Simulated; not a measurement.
**BGeNH (doublet): one geometry, many settings at a displaced geometry (v1)**

What do other methods and options give for BGeNH (doublet) at this geometry, and how long do they take?

Method: the settings change from run to run; program: unnamed code, Gaussian basis.

21 further runs of the same task are left out: 9 that didn't finish, 12 set aside as unsound or not needed.

### 1 The geometry

The geometry is a PBE0/def2-TZVP stationary point (not a proven minimum) with its atoms shifted at random (size 0.040 Å). No spin-orbit coupling is included. The filled d shell of Ge may be among the frozen orbitals whatever the setting's name suggests; the logs give the count.

4 atoms, charge 0, spin multiplicity 2.

Atoms are counted from 1 here; the program's logs count them from 0.

Bond lengths: Ge1–B2 2.225 Å, Ge1–N3 1.880 Å, B2–N3 1.243 Å, B2–H4 1.186 Å. Angles: B2–Ge1–N3 33.9°, Ge1–B2–N3 57.6°, Ge1–B2–H4 141.0°, N3–B2–H4 161.4°, Ge1–N3–B2 88.4°.

Coordinates:

```xyz
4
charge 0, multiplicity 2
Ge   -0.0060    0.0554    0.5150
B    -0.0069    0.4310   -1.6779
N     0.0411   -0.7149   -1.1990
H    -0.0617    1.3208   -2.4600
```

### 2 CASSCF(3,2)/STO-3G

Contents of in.yaml:

```yaml
crystal:
  periodic: [false, false, false]
  atoms:
    - {symbol: Ge, position_ang: [-0.006043, 0.055374, 0.515040]}
    - {symbol: B, position_ang: [-0.006876, 0.431009, -1.677850]}
    - {symbol: N, position_ang: [0.041088, -0.714893, -1.198979]}
    - {symbol: H, position_ang: [-0.061689, 1.320800, -2.460029]}
basis:
  gaussian: {orbitals: STO-3G}
magnetization: {spin_polarized: false, initial_magnetization: 1}
correlation: {active_space: {window: {electrons: 3, orbitals: 2}}}
scf: {lower_state_search: off}
```

Run with:

```bash
> dft run in.yaml --threads 1 --pin off --events-out ev --progress --plain --max-ram 2393MiB
```

The log of the run:

```text
Functional definition: HF
  name "HF"
  cite "Fock, Z. Phys. 61, 126 (1930) doi:10.1007/BF01340294"
  parent pbe
  exchange = exact_x
  correlation = 0
these checks for a lower state are left out or cut short: stability, starts, cluster_reference, orbital_swaps, neighbouring_geometries, increment
323 factors; integrals over basis functions are off by at most 7.8e-5 eV
mean field evaluation 1: about -57967.7535 eV, gradient 2.7e1 eV
mean field evaluation 2: about -57967.7833 eV, gradient 2.7e1 eV
mean field evaluation 4: about -57970.5317 eV, gradient 2.1e0 eV
mean field evaluation 8: about -57970.5878 eV, gradient 5.8e-4 eV
mean field -57970.58635464 eV, -2130.3797546581 hartree, gradient 1.3e-6 eV, S^2 0.750000; 0 other end points of the search recorded, 0 dependent functions left out
reference -57970.58635464 eV, -2130.3797546581 hartree; 23, 22 occupied and 6, 7 virtual orbitals, 323 factors
state -57970.58635464 eV, -2130.3797546581 hartree
Total energy: -57970.58635464 eV, -2130.3797546581 hartree
Checks for a lower state left out: stability, starts, cluster_reference, orbital_swaps, neighbouring_geometries, increment
```

It took 0.18 s on 1 thread of Arm Neoverse V2, shared host.

From the report: 2 determinants; active occupations 2.00, 1.00. With so small a space the active step adds no correlation: the energy is the mean field's.

### 3 CCSD(T) on UHF/STO-3G

Edit in.yaml of step 2 so:

```diff
@@ -9,4 +9,4 @@
   gaussian: {orbitals: STO-3G}
-magnetization: {spin_polarized: false, initial_magnetization: 1}
-correlation: {active_space: {window: {electrons: 3, orbitals: 2}}}
-scf: {lower_state_search: off}
+magnetization: {spin_polarized: true, initial_magnetization: 1}
+correlation: {method: ccsd_t, electrons: outside_noble_gas}
+output: {forces: true}
```

Same command.

The log of the run, cut to the lines that bear on the results:

```text
Functional definition: HF
  name "HF"
  cite "Fock, Z. Phys. 61, 126 (1930) doi:10.1007/BF01340294"
  parent pbe
[...]
323 factors; integrals over basis functions are off by at most 7.8e-5 eV
[...]
mean field -57970.67803575 eV, -2130.3831238770 hartree, gradient 2.4e-6 eV, S^2 0.779033; 6 other end points of the search recorded, 0 dependent functions left out
determinant -57970.67803575 eV, -2130.3831238770 hartree, with singles and doubles -57975.01510446 eV, -2130.5425082124 hartree
determinant -57970.00010272 eV, -2130.3582102975 hartree, with singles and doubles -57974.49621475 eV, -2130.5234393670 hartree
determinant -57970.67803575 eV, -2130.3831238770 hartree, with singles and doubles -57975.01517081 eV, -2130.5425106505 hartree
determinant -57970.00010272 eV, -2130.3582102975 hartree, with singles and doubles -57974.49677329 eV, -2130.5234598931 hartree
16 core orbitals not correlated, not the lowest: weight in the atoms' cores, before any rotation towards them, 0.873 or more for the frozen orbitals, at most 0.162 for the correlated occupied ones
reference -57970.67803575 eV, -2130.3831238770 hartree; 7, 6 occupied and 6, 7 virtual orbitals, 323 factors
second order -3.81334204 eV of doubles, -0.00000000 eV of singles
cycle   1  -4.33713643 eV  change   -1.4e-6 eV  update   2.5e-6
[...]
cycle   8  -4.33713877 eV  change    1.0e-8 eV  update   1.7e-7
perturbative correction -0.15636406 eV, -0.0057462731 hartree
[...]
Total energy: -57975.17153858 eV, -2130.5482570601 hartree
Atom 0 at    -0.006043     0.055374     0.515040 Å, force     0.029100    -0.260227    -1.584685 eV/Å
Atom 1 at    -0.006876     0.431009    -1.677850 Å, force    -0.345960     6.440261    -2.393989 eV/Å
Atom 2 at     0.041088    -0.714893    -1.198979 Å, force     0.259887    -5.804508     3.532952 eV/Å
Atom 3 at    -0.061689     1.320800    -2.460029 Å, force     0.056973    -0.375526     0.445723 eV/Å
Dipole moment:    -0.008214     0.174005     0.235203 e Å
```

It took 1.4 s on 1 thread of Arm Neoverse V2, shared host.

From the report: ⟨S²⟩ of the determinant 0.779 (pure doublet: 0.75); correlation -4.4935 eV; T1 0.022; largest double amplitude 0.11.

### 4 HF/def2-SVP

Edit in.yaml of step 3 so:

```diff
@@ -8,5 +8,5 @@
 basis:
-  gaussian: {orbitals: STO-3G}
-magnetization: {spin_polarized: true, initial_magnetization: 1}
-correlation: {method: ccsd_t, electrons: outside_noble_gas}
-output: {forces: true}
+  gaussian: {orbitals: def2-SVP}
+magnetization: {spin_polarized: false, initial_magnetization: 1}
+hamiltonian: {xc: hf}
+output: {orbitals: {seedname: orbitals}}
```

Same command.

The log of the run:

```text
Functional definition: HF
  name "HF"
  cite "Fock, Z. Phys. 61, 126 (1930) doi:10.1007/BF01340294"
  parent pbe
  exchange = exact_x
  correlation = 0
651 factors; integrals over basis functions are off by at most 1.2e-3 eV
mean field evaluation 1: about -58628.2674 eV, gradient 4.0e1 eV
mean field evaluation 2: about -58628.3507 eV, gradient 4.0e1 eV
mean field evaluation 4: about -58632.7361 eV, gradient 3.9e0 eV
mean field evaluation 8: about -58632.8398 eV, gradient 4.7e-1 eV
mean field evaluation 16: about -58515.1093 eV, gradient 2.7e2 eV
mean field evaluation 32: about -58632.1557 eV, gradient 8.7e-1 eV
mean field evaluation 64: about -58632.1310 eV, gradient 1.0e0 eV
mean field -58632.84462810 eV, -2154.7172973130 hartree, gradient 2.1e-5 eV, S^2 0.750000; 2 other end points of the search recorded, 0 dependent functions left out
reference -58632.84462810 eV, -2154.7172973130 hartree; 23, 22 occupied and 42, 43 virtual orbitals, 651 factors
Total energy: -58632.84462810 eV, -2154.7172973130 hartree
```

Wall time 1.3 s (1 thread of Arm Neoverse V2, shared host).

### 5 MP2 on UHF/def2-SVP

Edit in.yaml of step 4 so:

```diff
@@ -9,4 +9,3 @@
   gaussian: {orbitals: def2-SVP}
-magnetization: {spin_polarized: false, initial_magnetization: 1}
-hamiltonian: {xc: hf}
-output: {orbitals: {seedname: orbitals}}
+magnetization: {spin_polarized: true, initial_magnetization: 1}
+correlation: {method: mp2, electrons: outside_noble_gas}
```

The command is unchanged.

The log of the run:

```text
Functional definition: HF
  name "HF"
  cite "Fock, Z. Phys. 61, 126 (1930) doi:10.1007/BF01340294"
  parent pbe
  exchange = exact_x
  correlation = 0
651 factors; integrals over basis functions are off by at most 1.2e-3 eV
mean field evaluation 1: about -58628.2968 eV, gradient 2.9e1 eV
mean field evaluation 2: about -58628.3806 eV, gradient 2.9e1 eV
mean field evaluation 4: about -58632.8282 eV, gradient 2.6e0 eV
mean field evaluation 8: about -58632.9611 eV, gradient 2.5e-1 eV
mean field evaluation 16: about -58631.7205 eV, gradient 6.0e0 eV
mean field evaluation 32: about -58632.2397 eV, gradient 4.8e-1 eV
mean field -58632.96361152 eV, -2154.7216698733 hartree, gradient 2.3e-6 eV, S^2 0.771892; 6 other end points of the search recorded, 0 dependent functions left out
16 core orbitals not correlated: weight in the atoms' cores, before any rotation towards them, 0.998 or more for the frozen orbitals, at most 0.002 for the correlated occupied ones
reference -58632.96361152 eV, -2154.7216698733 hartree; 7, 6 occupied and 42, 43 virtual orbitals, 651 factors
second order -8.24611379 eV of doubles, -0.00000000 eV of singles
Total energy: -58641.20972531 eV, -2155.0247089657 hartree
```

Run time: 1.9 s. Hardware: 1 thread of Arm Neoverse V2, shared host.

From the report: ⟨S²⟩ of the determinant 0.772 (pure doublet: 0.75).

### 6 BCCD on UHF/cc-pVDZ

Edit in.yaml of step 5 so:

```diff
@@ -8,4 +8,6 @@
 basis:
-  gaussian: {orbitals: def2-SVP}
+  gaussian: {orbitals: cc-pVDZ}
 magnetization: {spin_polarized: true, initial_magnetization: 1}
-correlation: {method: mp2, electrons: outside_noble_gas}
+hamiltonian: {pseudopotentials: {relativity: scalar}}
+correlation: {method: bccd, electrons: outside_noble_gas}
+output: {forces: true}
```

Launched as before.

The log of the run, cut to the lines that bear on the results:

```text
Functional definition: HF
  name "HF"
  cite "Fock, Z. Phys. 61, 126 (1930) doi:10.1007/BF01340294"
  parent pbe
[...]
640 factors; integrals over basis functions are off by at most 7.8e-4 eV
[...]
mean field -59107.88475590 eV, -2172.1747000161 hartree, gradient 2.6e-6 eV, S^2 0.770579; 7 other end points of the search recorded, 0 dependent functions left out
determinant -59107.88475590 eV, -2172.1747000161 hartree, with singles and doubles -59116.64703455 eV, -2172.4967078172 hartree
determinant -59107.16534654 eV, -2172.1482622096 hartree, with singles and doubles -59115.99026213 eV, -2172.4725718760 hartree
16 core orbitals not correlated: weight in the atoms' cores, before any rotation towards them, 0.998 or more for the frozen orbitals, at most 0.002 for the correlated occupied ones
reference -59107.88475590 eV, -2172.1747000161 hartree; 7, 6 occupied and 37, 38 virtual orbitals, 640 factors
second order -8.18197115 eV of doubles, -0.00000000 eV of singles
cycle   1  -8.72719925 eV  change    3.5e-2 eV  update   1.2e-2
[...]
cycle  17  -8.73319970 eV  change    9.7e-8 eV  update   2.9e-7
[...]
Total energy: -59116.61795560 eV, -2172.4956391855 hartree
Relativity: scalar
Atom 0 at    -0.006043     0.055374     0.515040 Å, force    -0.000368     0.000567     0.588429 eV/Å
Atom 1 at    -0.006876     0.431009    -1.677850 Å, force    -0.250681     4.716158    -2.799712 eV/Å
Atom 2 at     0.041088    -0.714893    -1.198979 Å, force     0.231519    -4.926405     2.096791 eV/Å
Atom 3 at    -0.061689     1.320800    -2.460029 Å, force     0.019530     0.209680     0.114492 eV/Å
Dipole moment:    -0.014567     0.301591     0.113717 e Å
```

Run time: 11 s. Hardware: 1 thread of Arm Neoverse V2, shared host.

From the report: ⟨S²⟩ of the determinant 0.771 (pure doublet: 0.75); correlation -8.7332 eV; largest double amplitude 0.06.

### 7 CCSD on ROHF/cc-pVDZ

Edit in.yaml of step 6 so:

```diff
@@ -9,5 +9,3 @@
   gaussian: {orbitals: cc-pVDZ}
-magnetization: {spin_polarized: true, initial_magnetization: 1}
-hamiltonian: {pseudopotentials: {relativity: scalar}}
-correlation: {method: bccd, electrons: outside_noble_gas}
-output: {forces: true}
+magnetization: {spin_polarized: false, initial_magnetization: 1}
+correlation: {method: ccsd, electrons: valence}
```

The command is unchanged.

The log of the run, cut to the lines that bear on the results:

```text
Functional definition: HF
  name "HF"
  cite "Fock, Z. Phys. 61, 126 (1930) doi:10.1007/BF01340294"
  parent pbe
[...]
640 factors; integrals over basis functions are off by at most 7.8e-4 eV
[...]
mean field -58641.06324817 eV, -2155.0193260301 hartree, gradient 3.7e-6 eV, S^2 0.750000; 6 other end points of the search recorded, 0 dependent functions left out
[...]
determinant -58641.06324817 eV, -2155.0193260301 hartree, with singles and doubles -58650.40800701 eV, -2155.3627395833 hartree
determinant -58640.35456889 eV, -2154.9932825469 hartree, with singles and doubles -58649.74958902 eV, -2155.3385431685 hartree
11 core orbitals not correlated: weight in the atoms' cores, before any rotation towards them, 1.000 or more for the frozen orbitals, at most 0.000 for the correlated occupied ones
reference -58641.06324817 eV, -2155.0193260301 hartree; 12, 11 occupied and 37, 38 virtual orbitals, 640 factors
second order -8.74765104 eV of doubles, -0.06052791 eV of singles
cycle   1  -9.34458226 eV  change    1.8e-4 eV  update   1.5e-3
[...]
cycle   7  -9.34517502 eV  change    1.0e-5 eV  update   8.5e-6
Total energy: -58650.40842320 eV, -2155.3627548778 hartree
```

Run time: 7.5 s. Hardware: 1 thread of Arm Neoverse V2, shared host.

From the report: correlation -9.3452 eV; T1 0.019; largest double amplitude 0.06.

### 8 MP2 on ROHF/cc-pVDZ

Edit in.yaml of step 7 so:

```diff
@@ -8,4 +8,4 @@
 basis:
-  gaussian: {orbitals: cc-pVDZ}
+  gaussian: {orbitals: cc-pVDZ, point_charges: [{charge: -1.00, position_ang: [2.563, -0.167, 0.169]}]}
 magnetization: {spin_polarized: false, initial_magnetization: 1}
-correlation: {method: ccsd, electrons: valence}
+correlation: {method: mp2, electrons: outside_noble_gas}
```

Same command.

The log of the run:

```text
Functional definition: HF
  name "HF"
  cite "Fock, Z. Phys. 61, 126 (1930) doi:10.1007/BF01340294"
  parent pbe
  exchange = exact_x
  correlation = 0
640 factors; integrals over basis functions are off by at most 7.8e-4 eV
mean field evaluation 1: about -58637.7477 eV, gradient 3.9e1 eV
mean field evaluation 2: about -58637.8458 eV, gradient 3.9e1 eV
mean field evaluation 4: about -58642.1770 eV, gradient 4.0e0 eV
mean field evaluation 8: about -58642.2891 eV, gradient 4.9e-1 eV
mean field evaluation 16: about -58637.1036 eV, gradient 1.9e1 eV
mean field -58642.29436317 eV, -2155.0645686718 hartree, gradient 6.2e-6 eV, S^2 0.750000; 2 other end points of the search recorded, 0 dependent functions left out
mean field evaluation 32: about -58642.3925 eV, gradient 5.9e-1 eV
16 core orbitals not correlated: weight in the atoms' cores, before any rotation towards them, 0.998 or more for the frozen orbitals, at most 0.002 for the correlated occupied ones
reference -58642.29436317 eV, -2155.0645686718 hartree; 7, 6 occupied and 37, 38 virtual orbitals, 640 factors
second order -8.22401929 eV of doubles, -0.05714522 eV of singles
Total energy: -58650.57552768 eV, -2155.3688958544 hartree
```

Wall time 1.7 s (1 thread of Arm Neoverse V2, shared host).

### 9 CCSD on UHF/cc-pVDZ

Contents of in.yaml:

```yaml
crystal:
  periodic: [false, false, false]
  atoms:
    - {symbol: Ge, position_ang: [-0.006043, 0.055374, 0.515040]}
    - {symbol: B, position_ang: [-0.006876, 0.431009, -1.677850]}
    - {symbol: N, position_ang: [0.041088, -0.714893, -1.198979]}
    - {symbol: H, position_ang: [-0.061689, 1.320800, -2.460029]}
basis:
  gaussian: {orbitals: cc-pVDZ}
magnetization: {spin_polarized: true, initial_magnetization: 1}
correlation: {method: ccsd, electrons: valence}
```

Launched as before.

The log of the run, cut to the lines that bear on the results:

```text
Functional definition: HF
  name "HF"
  cite "Fock, Z. Phys. 61, 126 (1930) doi:10.1007/BF01340294"
  parent pbe
[...]
640 factors; integrals over basis functions are off by at most 7.8e-4 eV
[...]
mean field -58641.18098789 eV, -2155.0236528849 hartree, gradient 2.0e-6 eV, S^2 0.771208; 8 other end points of the search recorded, 0 dependent functions left out
determinant -58641.18098789 eV, -2155.0236528849 hartree, with singles and doubles -58650.41204057 eV, -2155.3628878137 hartree
determinant -58640.45771172 eV, -2154.9970729760 hartree, with singles and doubles -58649.75202122 eV, -2155.3386325500 hartree
11 core orbitals not correlated: weight in the atoms' cores, before any rotation towards them, 1.000 or more for the frozen orbitals, at most 0.000 for the correlated occupied ones
reference -58641.18098789 eV, -2155.0236528849 hartree; 12, 11 occupied and 37, 38 virtual orbitals, 640 factors
second order -8.65743758 eV of doubles, -0.00000000 eV of singles
cycle   1  -9.23089133 eV  change    1.6e-4 eV  update   1.2e-3
[...]
cycle   6  -9.23123143 eV  change   -1.0e-5 eV  update   1.6e-5
Total energy: -58650.41221933 eV, -2155.3628943829 hartree
```

Wall time 8 s (1 thread of Arm Neoverse V2, shared host).

From the report: ⟨S²⟩ of the determinant 0.771 (pure doublet: 0.75); correlation -9.2312 eV; T1 0.017; largest double amplitude 0.06.

### 10 BCCD(T) on ROHF/6-31G

Edit in.yaml of step 9 so:

```diff
@@ -8,4 +8,4 @@
 basis:
-  gaussian: {orbitals: cc-pVDZ}
-magnetization: {spin_polarized: true, initial_magnetization: 1}
-correlation: {method: ccsd, electrons: valence}
+  gaussian: {orbitals: 6-31G}
+magnetization: {spin_polarized: false, initial_magnetization: 1}
+correlation: {method: bccd_t, electrons: valence}
```

Launched as before.

The log of the run, cut to the lines that bear on the results:

```text
Functional definition: HF
  name "HF"
  cite "Fock, Z. Phys. 61, 126 (1930) doi:10.1007/BF01340294"
  parent pbe
[...]
541 factors; integrals over basis functions are off by at most 4.7e-4 eV
[...]
mean field -58631.28155923 eV, -2154.6598555915 hartree, gradient 5.0e-6 eV, S^2 0.750000; 5 other end points of the search recorded, 0 dependent functions left out
[...]
determinant -58631.28155923 eV, -2154.6598555915 hartree, with singles and doubles -58641.33705948 eV, -2155.0293884099 hartree
determinant -58630.65445671 eV, -2154.6368099990 hartree, with singles and doubles -58640.77248486 eV, -2155.0086406752 hartree
11 core orbitals not correlated: weight in the atoms' cores, before any rotation towards them, 1.000 or more for the frozen orbitals, at most 0.000 for the correlated occupied ones
reference -58631.28155923 eV, -2154.6598555915 hartree; 12, 11 occupied and 26, 27 virtual orbitals, 541 factors
second order -10.07128107 eV of doubles, -0.03254489 eV of singles
cycle   1  -10.01621563 eV  change    3.9e-2 eV  update   1.8e-2
[...]
cycle   9  -10.01784015 eV  change   -5.1e-6 eV  update   1.7e-5
perturbative correction -0.35221852 eV, -0.0129437918 hartree
Total energy: -58641.65161789 eV, -2155.0409482185 hartree
```

Wall time 5.5 s (1 thread of Arm Neoverse V2, shared host).

From the report: correlation -10.3701 eV; largest double amplitude 0.06.

### 11 All runs side by side

```
                                      level         correlated  functions  energy (eV)    time
                         CASSCF(3,2)/STO-3G                            29  -57970.5864  0.18 s
                      CCSD(T) on UHF/STO-3G  outside noble gas         29  -57975.1715   1.4 s
                                HF/def2-SVP                            65  -58632.8446   1.3 s
                        MP2 on UHF/def2-SVP  outside noble gas         65  -58641.2097   1.9 s
       BCCD on UHF/cc-pVDZ (relativity set)  outside noble gas         60  -59116.6180    11 s
                       CCSD on ROHF/cc-pVDZ            valence         60  -58650.4084   7.5 s
MP2 on ROHF/cc-pVDZ (beside a point charge)  outside noble gas         60  -58650.5755   1.7 s
                        CCSD on UHF/cc-pVDZ            valence         60  -58650.4122     8 s
                      BCCD(T) on ROHF/6-31G            valence         49  -58641.6516   5.5 s
```

### 12 Summary of results

```
quantity                                       value
    runs                                           9
quickest                  CASSCF(3,2)/STO-3G, 0.18 s
 slowest  BCCD on UHF/cc-pVDZ (relativity set), 11 s
```

Total energies in different bases, with other cores or another treatment of relativity can't be set against each other. BCCD on UHF/cc-pVDZ (relativity set) took 61 times as long as CASSCF(3,2)/STO-3G; the jobs differ in more than the method.
